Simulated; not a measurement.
# MoH+ (quintet): correlated methods under varied settings at distance Mo1–H2 = 3.136 Å

What do other methods and options give for MoH+ (quintet) at this geometry, and how long do they take?

Program: an electronic-structure code, Gaussian basis. Level of theory: the settings change from run to run. These are calculated values, not measurements.

29 further runs of the same task are left out: 18 for a known fault of the program, 11 that didn't finish.

## Step 1: What is computed

The geometry derives from a PBE0/def2-TZVP stationary point (not a proven minimum). One bond is set to the value named and the two fragments are kept rigid. No spin-orbit coupling is included. Elements past krypton take def2 core potentials.

2 atoms, charge 1, spin multiplicity 5.

Atoms are counted from 1 here; the program's logs count them from 0.

No contacts short enough for the rule that draws bonds.

## Step 2: MP2 on UHF/def2-TZVP

in.yaml reads:

```yaml
crystal:
  periodic: [false, false, false]
  atoms:
    - {symbol: Mo, position_ang: [0.000000, 0.000000, 0.000000]}
    - {symbol: H, position_ang: [0.000000, 0.000000, 3.136000]}
basis:
  gaussian: {orbitals: def2-TZVP}
total_charge: 1
magnetization: {spin_polarized: true, initial_magnetization: 4}
correlation: {method: mp2, electrons: outside_noble_gas}
```

Started as:

```console
$ dft run in.yaml --threads 1 --pin off --events-out ev --progress --plain --max-ram 2393MiB
```

Log:

```text
Functional definition: HF
  name "HF"
  cite "Fock, Z. Phys. 61, 126 (1930) doi:10.1007/BF01340294"
  parent pbe
  exchange = exact_x
  correlation = 0
405 factors; integrals over basis functions are off by at most 2.8e-4 eV
mean field evaluation 1: about -1836.8464 eV, gradient 2.3e1 eV
mean field evaluation 2: about -1836.8512 eV, gradient 2.3e1 eV
mean field evaluation 4: about -1841.2621 eV, gradient 3.3e0 eV
mean field evaluation 8: about -1841.7954 eV, gradient 1.6e0 eV
mean field evaluation 16: about -1843.1369 eV, gradient 1.6e0 eV
mean field evaluation 32: about -1843.5553 eV, gradient 6.7e0 eV
mean field evaluation 64: about -1843.9303 eV, gradient 4.7e-2 eV
mean field evaluation 96: about -1842.7865 eV, gradient 1.3e1 eV
mean field evaluation 128: about -1845.9554 eV, gradient 1.1e-1 eV
mean field evaluation 160: about -1843.5536 eV, gradient 2.0e0 eV
mean field evaluation 192: about -1843.9015 eV, gradient 7.0e-1 eV
mean field evaluation 224: about -1843.1380 eV, gradient 1.5e-4 eV
mean field evaluation 256: about -1842.8210 eV, gradient 1.4e0 eV
mean field evaluation 288: about -1844.5630 eV, gradient 2.9e-4 eV
mean field evaluation 320: about -1836.8465 eV, gradient 2.3e1 eV
mean field evaluation 352: about -1842.0386 eV, gradient 7.9e-1 eV
mean field -1845.95668702 eV, -67.8376570136 hartree, gradient 8.2e-6 eV, S^2 6.990707; 23 other end points of the search recorded, 0 dependent functions left out
4 core orbitals not correlated: weight in the atoms' cores, before any rotation towards them, 1.000 or more for the frozen orbitals, at most 0.000 for the correlated occupied ones
reference -1845.95668702 eV, -67.8376570136 hartree; 5, 1 occupied and 37, 41 virtual orbitals, 405 factors
second order -1.23043277 eV of doubles, -0.00000000 eV of singles
Total energy: -1847.18711979 eV, -67.8828745838 hartree
```

Wall time 2 s (1 thread of Arm Neoverse V1, shared host).

From the report: ⟨S²⟩ of the determinant 6.991 (pure quintet: 6.00). The determinant is far from a pure spin state, so its energy mixes those of several spin states (harmless only where they are near-degenerate, as at dissociation).

## Step 3: CCSD(T)/def2-SVPD

in.yaml reads:

```yaml
crystal:
  periodic: [false, false, false]
  atoms:
    - {symbol: Mo, position_ang: [0.000000, 0.000000, 0.000000]}
    - {symbol: H, position_ang: [0.000000, 0.000000, 3.136000]}
basis:
  gaussian: {orbitals: def2-SVPD}
total_charge: 1
magnetization: {spin_polarized: false, initial_magnetization: 4}
hamiltonian: {xc: {name: r2SCAN}}
correlation: {method: ccsd_t, electrons: all}
accuracy: high
```

The command is unchanged.

Log:

```text
Functional definition: r2SCAN
  name "r2SCAN"
  cite "Furness, Kaplan, Ning, Perdew & Sun, J. Phys. Chem. Lett. 11, 8208 (2020) doi:10.1021/acs.jpclett.0c02405"
  cite "Furness, Kaplan, Ning, Perdew & Sun, J. Phys. Chem. Lett. 11, 9248 (2020) doi:10.1021/acs.jpclett.0c03077"
  parent r2scan
  parameter k0 = 0.174
  parameter k1 = 0.065
  parameter a1 = 4.9479
  exchange = r2scan_x(k0 = k0, k1 = k1, a1 = a1)
  correlation = r2scan_c
728 factors; integrals over basis functions are off by at most 2.9e-9 eV
mean field evaluation 1: about -1840.9801 eV, gradient 4.6e1 eV
mean field evaluation 2: about -1840.9786 eV, gradient 4.6e1 eV
mean field evaluation 4: about -1856.9453 eV, gradient 1.4e1 eV
mean field evaluation 8: about -1858.4848 eV, gradient 1.9e0 eV
mean field evaluation 16: about -1858.5265 eV, gradient 4.3e-3 eV
mean field evaluation 32: about -1858.5265 eV, gradient 4.1e-2 eV
mean field evaluation 64: about -1857.9286 eV, gradient 2.9e-8 eV
mean field evaluation 96: about -1857.6542 eV, gradient 4.5e0 eV
mean field evaluation 128: about -1845.8258 eV, gradient 1.0e1 eV
mean field evaluation 160: about -1853.3828 eV, gradient 9.6e0 eV
mean field -1858.52648900 eV, -68.2995887163 hartree, gradient 4.9e-8 eV, S^2 6.000000; 11 other end points of the search recorded, 0 dependent functions left out
mean field evaluation 192: about -1844.0073 eV, gradient 1.0e-3 eV
unrestricted determinant -1845.36472214 eV, -67.8159027055 hartree, S^2 6.9897
reference -1841.15651139 eV, -67.6612538127 hartree; 9, 5 occupied and 33, 37 virtual orbitals, 728 factors
second order -7.18888302 eV of doubles, -0.48381489 eV of singles
cycle   1  -7.30637546 eV  change   -6.5e-1 eV  update   1.3e-1
cycle   2  -7.67858941 eV  change   -3.7e-1 eV  update   1.0e-1
cycle   3  -7.90120301 eV  change   -2.2e-1 eV  update   9.1e-2
cycle   4  -8.07925877 eV  change   -1.8e-1 eV  update   8.3e-2
cycle   5  -8.22119842 eV  change   -1.4e-1 eV  update   7.8e-2
cycle   6  -8.34153460 eV  change   -1.2e-1 eV  update   7.5e-2
cycle   7  -8.44405420 eV  change   -1.0e-1 eV  update   7.1e-2
cycle   8  -8.53278345 eV  change   -8.9e-2 eV  update   6.8e-2
cycle   9  -8.60973271 eV  change   -7.7e-2 eV  update   6.4e-2
cycle  10  -8.67671386 eV  change   -6.7e-2 eV  update   6.1e-2
cycle  11  -8.73504666 eV  change   -5.8e-2 eV  update   5.7e-2
cycle  12  -8.78591382 eV  change   -5.1e-2 eV  update   5.3e-2
cycle  13  -9.49562308 eV  change   -7.1e-1 eV  update   4.9e-2
cycle  14  -9.13703339 eV  change    3.6e-1 eV  update   5.3e-2
cycle  15  -9.08275951 eV  change    5.4e-2 eV  update   2.1e-2
cycle  16  -9.35567699 eV  change   -2.7e-1 eV  update   1.6e-2
cycle  17  -9.01512017 eV  change    3.4e-1 eV  update   2.9e-2
cycle  18  -9.17563092 eV  change   -1.6e-1 eV  update   1.9e-2
cycle  19  -9.23093423 eV  change   -5.5e-2 eV  update   5.3e-3
cycle  20  -9.12554823 eV  change    1.1e-1 eV  update   6.3e-3
cycle  21  -9.14939983 eV  change   -2.4e-2 eV  update   9.1e-3
cycle  22  -9.20249045 eV  change   -5.3e-2 eV  update   6.9e-3
cycle  23  -9.18676975 eV  change    1.6e-2 eV  update   1.5e-3
cycle  24  -9.20299350 eV  change   -1.6e-2 eV  update   2.2e-3
cycle  25  -9.20704622 eV  change   -4.1e-3 eV  update   6.7e-4
cycle  26  -9.20470043 eV  change    2.3e-3 eV  update   3.5e-4
cycle  27  -9.20605902 eV  change   -1.4e-3 eV  update   1.8e-4
cycle  28  -9.20583132 eV  change    2.3e-4 eV  update   7.9e-5
cycle  29  -9.20588733 eV  change   -5.6e-5 eV  update   4.3e-5
cycle  30  -9.20588945 eV  change   -2.1e-6 eV  update   2.9e-5
cycle  31  -9.20587572 eV  change    1.4e-5 eV  update   1.6e-5
cycle  32  -9.20591911 eV  change   -4.3e-5 eV  update   9.7e-6
cycle  33  -9.20590019 eV  change    1.9e-5 eV  update   4.7e-6
cycle  34  -9.20590305 eV  change   -2.9e-6 eV  update   2.2e-6
cycle  35  -9.20589987 eV  change    3.2e-6 eV  update   1.0e-6
cycle  36  -9.20590021 eV  change   -3.5e-7 eV  update   5.5e-7
cycle  37  -9.20590076 eV  change   -5.5e-7 eV  update   3.4e-7
cycle  38  -9.20590055 eV  change    2.2e-7 eV  update   1.0e-7
cycle  39  -9.20590057 eV  change   -2.6e-8 eV  update   4.8e-8
cycle  40  -9.20590057 eV  change    8.7e-9 eV  update   2.9e-8
cycle  41  -9.20590056 eV  change    6.8e-9 eV  update   1.9e-8
cycle  42  -9.20590056 eV  change   -6.4e-9 eV  update   1.2e-8
cycle  43  -9.20590058 eV  change   -1.9e-8 eV  update   6.7e-9
cycle  44  -9.20590060 eV  change   -1.9e-8 eV  update   3.0e-9
cycle  45  -9.20590060 eV  change    4.3e-9 eV  update   1.5e-9
cycle  46  -9.20590060 eV  change  -6.1e-10 eV  update  8.3e-10
perturbative correction -0.05032562 eV, -0.0018494323 hartree
WARN: these amplitudes may be one of several solutions (largest doubles amplitude 0.07, level shift 3.50 eV)
Total energy: -1850.41273760 eV, -68.0014138521 hartree
```

It took 33 s on 1 thread of Arm Neoverse V1, shared host; peak memory 0.28 GiB.

From the report: correlation -9.2562 eV; T1 0.252; largest double amplitude 0.07. The orbitals are Kohn-Sham ones, so correlation energy and T1 don't compare with those on Hartree-Fock orbitals. The report flags that the cluster equations may have other roots.

## Step 4: CCSDT(Q)/def2-mTZVP

in.yaml reads:

```yaml
crystal:
  periodic: [false, false, false]
  atoms:
    - {symbol: Mo, position_ang: [0.000000, 0.000000, 0.000000]}
    - {symbol: H, position_ang: [0.000000, 0.000000, 3.136000]}
basis:
  gaussian: {orbitals: def2-mTZVP}
total_charge: 1
magnetization: {spin_polarized: false, initial_magnetization: 4}
hamiltonian: {xc: {name: PBE0}}
correlation: {method: ccsdt_q, electrons: outside_noble_gas}
```

Launched as before.

Log:

```text
Functional definition: PBE0
  name "PBE0"
  cite "Adamo & Barone, J. Chem. Phys. 110, 6158 (1999) doi:10.1063/1.478522"
  cite "Perdew, Burke & Ernzerhof, Phys. Rev. Lett. 77, 3865 (1996) doi:10.1103/PhysRevLett.77.3865"
  parent pbe
  parameter a = 0.25
  parameter kappa = 0.804
  parameter beta = 0.06672455060314922
  exchange = (1 - a)*pbe_x(kappa = kappa, mu = beta*pi^2/3) + a*exact_x
  correlation = pbe_c(beta = beta)
696 factors; integrals over basis functions are off by at most 2.0e-7 eV
mean field evaluation 1: about -1840.6067 eV, gradient 6.0e1 eV
mean field evaluation 2: about -1840.6135 eV, gradient 6.0e1 eV
mean field evaluation 4: about -1848.9690 eV, gradient 3.3e1 eV
mean field evaluation 8: about -1856.1019 eV, gradient 1.3e1 eV
mean field evaluation 16: about -1857.2614 eV, gradient 1.2e-1 eV
mean field evaluation 32: about -1857.8033 eV, gradient 6.2e-1 eV
mean field evaluation 64: about -1849.1618 eV, gradient 1.5e1 eV
mean field evaluation 96: about -1851.4465 eV, gradient 6.9e0 eV
mean field evaluation 128: about -1857.8516 eV, gradient 2.0e-6 eV
mean field -1857.85157657 eV, -68.2747861420 hartree, gradient 2.0e-6 eV, S^2 6.000000; 7 other end points of the search recorded, 0 dependent functions left out
mean field evaluation 160: about -1843.7088 eV, gradient 1.9e-1 eV
mean field evaluation 192: about -1843.7156 eV, gradient 5.9e-2 eV
unrestricted determinant -1843.75125695 eV, -67.7566089535 hartree, S^2 6.9638
4 core orbitals not correlated: weight in the atoms' cores, before any rotation towards them, 1.000 or more for the frozen orbitals, at most 0.000 for the correlated occupied ones
reference -1841.80092456 eV, -67.6849355602 hartree; 5, 1 occupied and 27, 31 virtual orbitals, 696 factors
second order -2.29700664 eV of doubles, -0.32071091 eV of singles
cycle   1  -2.51338239 eV  change   -6.3e-1 eV  update   1.4e-1
cycle   2  -2.93231004 eV  change   -4.2e-1 eV  update   1.1e-1
cycle   3  -3.23179726 eV  change   -3.0e-1 eV  update   1.0e-1
cycle   4  -3.46493391 eV  change   -2.3e-1 eV  update   9.2e-2
cycle   5  -3.65021312 eV  change   -1.9e-1 eV  update   8.5e-2
cycle   6  -3.79900161 eV  change   -1.5e-1 eV  update   7.9e-2
cycle   7  -3.91878562 eV  change   -1.2e-1 eV  update   7.3e-2
cycle   8  -4.01542504 eV  change   -9.7e-2 eV  update   6.8e-2
cycle   9  -4.09365431 eV  change   -7.8e-2 eV  update   6.4e-2
cycle  10  -4.15734016 eV  change   -6.4e-2 eV  update   5.9e-2
cycle  11  -4.20958955 eV  change   -5.2e-2 eV  update   5.5e-2
cycle  12  -4.25285374 eV  change   -4.3e-2 eV  update   5.1e-2
cycle  13  -4.78940117 eV  change   -5.4e-1 eV  update   4.7e-2
cycle  14  -5.05211105 eV  change   -2.6e-1 eV  update   3.8e-2
cycle  15  -4.61429239 eV  change    4.4e-1 eV  update   6.9e-2
cycle  16  -4.54323788 eV  change    7.1e-2 eV  update   2.3e-2
cycle  17  -4.44659027 eV  change    9.7e-2 eV  update   1.0e-2
cycle  18  -4.47625149 eV  change   -3.0e-2 eV  update   1.0e-2
cycle  19  -4.54950997 eV  change   -7.3e-2 eV  update   6.2e-3
cycle  20  -4.55713893 eV  change   -7.6e-3 eV  update   3.3e-3
cycle  21  -4.53889600 eV  change    1.8e-2 eV  update   3.7e-3
cycle  22  -4.53459513 eV  change    4.3e-3 eV  update   1.6e-3
cycle  23  -4.52793179 eV  change    6.7e-3 eV  update   1.1e-3
cycle  24  -4.52709022 eV  change    8.4e-4 eV  update   4.7e-4
cycle  25  -4.52728507 eV  change   -1.9e-4 eV  update   4.2e-4
cycle  26  -4.52727806 eV  change    7.0e-6 eV  update   4.2e-4
cycle  27  -4.52715183 eV  change    1.3e-4 eV  update   4.2e-4
cycle  28  -4.52722027 eV  change   -6.8e-5 eV  update   4.2e-4
cycle  29  -4.52721606 eV  change    4.2e-6 eV  update   4.2e-4
cycle  30  -4.52722546 eV  change   -9.4e-6 eV  update   4.2e-4
cycle  31  -4.52728226 eV  change   -5.7e-5 eV  update   4.2e-4
cycle  32  -4.52836402 eV  change   -1.1e-3 eV  update   4.2e-4
cycle  33  -4.53259771 eV  change   -4.2e-3 eV  update   3.9e-4
cycle  34  -4.53554466 eV  change   -2.9e-3 eV  update   7.1e-4
cycle  35  -4.53863920 eV  change   -3.1e-3 eV  update   1.1e-3
cycle  36  -4.54684082 eV  change   -8.2e-3 eV  update   1.5e-3
cycle  37  -4.55994837 eV  change   -1.3e-2 eV  update   2.6e-3
cycle  38  -4.54577421 eV  change    1.4e-2 eV  update   4.3e-3
cycle  39  -4.55098929 eV  change   -5.2e-3 eV  update   2.4e-3
cycle  40  -4.54182985 eV  change    9.2e-3 eV  update   3.1e-3
cycle  41  -4.53534001 eV  change    6.5e-3 eV  update   1.9e-3
cycle  42  -4.53307646 eV  change    2.3e-3 eV  update   1.0e-3
cycle  43  -4.52853171 eV  change    4.5e-3 eV  update   7.6e-4
cycle  44  -4.52521882 eV  change    3.3e-3 eV  update   2.4e-4
cycle  45  -4.52710111 eV  change   -1.9e-3 eV  update   4.4e-4
cycle  46  -4.52868426 eV  change   -1.6e-3 eV  update   2.3e-4
cycle  47  -4.52595231 eV  change    2.7e-3 eV  update   1.5e-4
cycle  48  -4.53401291 eV  change   -8.1e-3 eV  update   3.0e-4
cycle  49  -4.52962681 eV  change    4.4e-3 eV  update   8.3e-4
cycle  50  -4.53109184 eV  change   -1.5e-3 eV  update   2.3e-4
cycle  51  -4.52501963 eV  change    6.1e-3 eV  update   4.4e-4
cycle  52  -4.52730339 eV  change   -2.3e-3 eV  update   4.0e-4
cycle  53  -4.52803416 eV  change   -7.3e-4 eV  update   9.1e-5
cycle  54  -4.52793241 eV  change    1.0e-4 eV  update   1.3e-5
cycle  55  -4.52785723 eV  change    7.5e-5 eV  update   5.3e-6
cycle  56  -4.52798867 eV  change   -1.3e-4 eV  update   1.4e-5
cycle  57  -4.52795326 eV  change    3.5e-5 eV  update   5.8e-6
cycle  58  -4.52795191 eV  change    1.4e-6 eV  update   2.7e-6
cycle  59  -4.52795097 eV  change    9.4e-7 eV  update   2.4e-6
cycle  60  -4.52794915 eV  change    1.8e-6 eV  update   1.8e-6
cycle  61  -4.52794981 eV  change   -6.6e-7 eV  update   1.0e-6
cycle  62  -4.52795055 eV  change   -7.4e-7 eV  update   6.6e-7
cycle  63  -4.52795077 eV  change   -2.2e-7 eV  update   4.6e-7
perturbative correction -0.00485136 eV, -0.0001782844 hartree
WARN: these amplitudes may be one of several solutions (largest doubles amplitude 0.33, level shift 4.11 eV)
Total energy: -1846.33372670 eV, -67.8515129663 hartree
```

Run time: 27 s. Hardware: 1 thread of Arm Neoverse V1, shared host.

From the report: correlation -4.5328 eV; T1 0.308; largest double amplitude 0.33. The orbitals are Kohn-Sham ones, so correlation energy and T1 don't compare with those on Hartree-Fock orbitals. The report flags that the cluster equations may have other roots.

[end of part 1 of 2]
